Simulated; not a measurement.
# Ge7I: a trial structure relaxed

Where does this trial cell of Ge7I go when cell and atoms are let free?

Program: an electronic-structure code. Level of theory: DFT PBE, scalar-relativistic, plane waves, PAW. These are calculated values, not measurements.

## (1) The starting structure

The structure is hexagonal, space group P-6m2 (No. 187). Conventional cell: a = 6.828 Å, b = 6.828 Å, c = 5.442 Å, α = 90.00°, β = 90.00°, γ = 120.00°. Ge (site symmetry mm2) is surrounded by 10 Ge at 3.35 to 3.42 Å and 2 I at 3.41 Å. Around Ge (site symmetry mm2) lie 10 Ge at 3.35 to 3.47 Å and 2 I at 3.38 Å. Ge (site symmetry -6m2) has 12 Ge at 3.36 to 3.41 Å as nearest neighbours. I (site symmetry -6m2) has 12 Ge at 3.38 to 3.41 Å as nearest neighbours.

As a file:

```cif
data_structure
_symmetry_space_group_name_H-M 'P-6m2'
_symmetry_Int_Tables_number 187
_cell_length_a 6.8276
_cell_length_b 6.8276
_cell_length_c 5.4421
_cell_angle_alpha 90.000
_cell_angle_beta 90.000
_cell_angle_gamma 120.000
_cell_volume 219.70
loop_
_atom_site_label
_atom_site_type_symbol
_atom_site_symmetry_multiplicity
_atom_site_Wyckoff_symbol
_atom_site_fract_x
_atom_site_fract_y
_atom_site_fract_z
_atom_site_occupancy
Ge1 Ge 3 j 0.49963 0.99926 0.00000 1
Ge2 Ge 3 k 0.33925 0.16963 0.50000 1
Ge3 Ge 1 d 0.33333 0.66667 0.50000 1
I1 I 1 a 0.00000 0.00000 0.00000 1
```

The cell is invented: species swapped into a database cell of Mg7Sn (P-6m2, No. 187), with Ge on the Mg sites and I on the Sn sites. The dimensions are guesses.

## (2) The guess as it stands, on a coarse mesh

input.yaml reads:

```yaml
crystal:
  lattice:
    - [6.82759498, 0.0, 0.0]
    - [-3.41379749, 5.9128707, 0.0]
    - [0.0, 0.0, 5.44206785]
  atoms:
    - { symbol: Ge, position: [0.49962774, 0.99925548, 0.0] }
    - { symbol: Ge, position: [0.49962774, 0.50037226, 0.0] }
    - { symbol: Ge, position: [0.00074452, 0.50037226, 0.0] }
    - { symbol: Ge, position: [0.33925226, 0.16962613, 0.5] }
    - { symbol: Ge, position: [0.83037387, 0.16962613, 0.5] }
    - { symbol: Ge, position: [0.83037387, 0.66074774, 0.5] }
    - { symbol: Ge, position: [0.33333333, 0.66666667, 0.5] }
    - { symbol: I, position: [0.0, 0.0, 0.0] }
basis:
  ecutwfc: 420
kpoints:
  mp_grid: { grid: [3, 3, 4] }
hamiltonian:
  xc: pbe
scf:
  occupations: { method: gaussian, width: 0.1 }
  lower_state_search: "off"
output:
  forces: true
  stress: true
  eigenvalues: true
```

Launch:

```console
> dft run input.yaml --threads 1 --pin off --max-ram 2560MiB --backend cpu --events-out ev --progress --plain --runs-dir out
```

Log, shortened:

```text
Warning: RAYON_NUM_THREADS=1 ignored (pool sized by the plan → 1); use --threads N
[...]
Pseudopotentials: kind: paw
Pseudopotential: Ge, paw, valence charge 14, recommended cutoff 420 eV (normal), Ge.paw
Pseudopotential: I, paw, valence charge 17, recommended cutoff 420 eV (normal), I.paw
Functional definition: PBE
[...]
Crystal: 8 atoms, lattice volume = 219.700 Å³
Basis set: ecut = 420 eV, 4315 PW (Γ), exchange–correlation on 96×96×80 points (8 copies of the dense FFT grid, shifted against one another)
Bands: 69, of which v1, the nominal top of the filled ones, is band 58 counted from 1 (57 counted from 0)
Symmetry: 12 space group operations
Space group: P-6m2 (ITA 187), of the structure as read, at distance tolerance 6.0e-5 Å
[...]
Entropy (-TS):   -0.022431 eV (-2.804 meV/atom)
Fermi energy:    7.143593 eV
[...]
--- Forces (eV/Å), atoms counted from 1 ---
  atom   1  Ge     0.00000000     0.14889289     0.00000000
  atom   2  Ge     0.12894502    -0.07444644     0.00000000
  atom   3  Ge    -0.12894502    -0.07444644     0.00000000
  atom   4  Ge     0.18811156     0.10860626     0.00000000
  atom   5  Ge    -0.18811156     0.10860626     0.00000000
  atom   6  Ge     0.00000000    -0.21721252     0.00000000
  atom   7  Ge     0.00000000     0.00000000     0.00000000
  atom   8  I      0.00000000    -0.00000000     0.00000000
[...]
--- Stress (GPa, compression-positive) ---
       -7.872709       0.000000       0.000000
        0.000000      -7.872709       0.000000
        0.000000       0.000000      -7.532277
  P = ⅓ Tr σ = -7.7592 GPa (-77.592 kbar)
--- Band table (eV; the first three rows and the last of 9) ---
[...]
```

Run time: 7.6 s. Hardware: 1 thread of Intel Xeon Platinum 8488C (Sapphire Rapids), shared host; peak memory 0.52 GiB.

From the probe: pressure -7.8 GPa, largest force 0.22 eV/Å, gap on this mesh none (metal). A cheap, loose relaxation comes first.

(Part 1 of 4 ends here.)
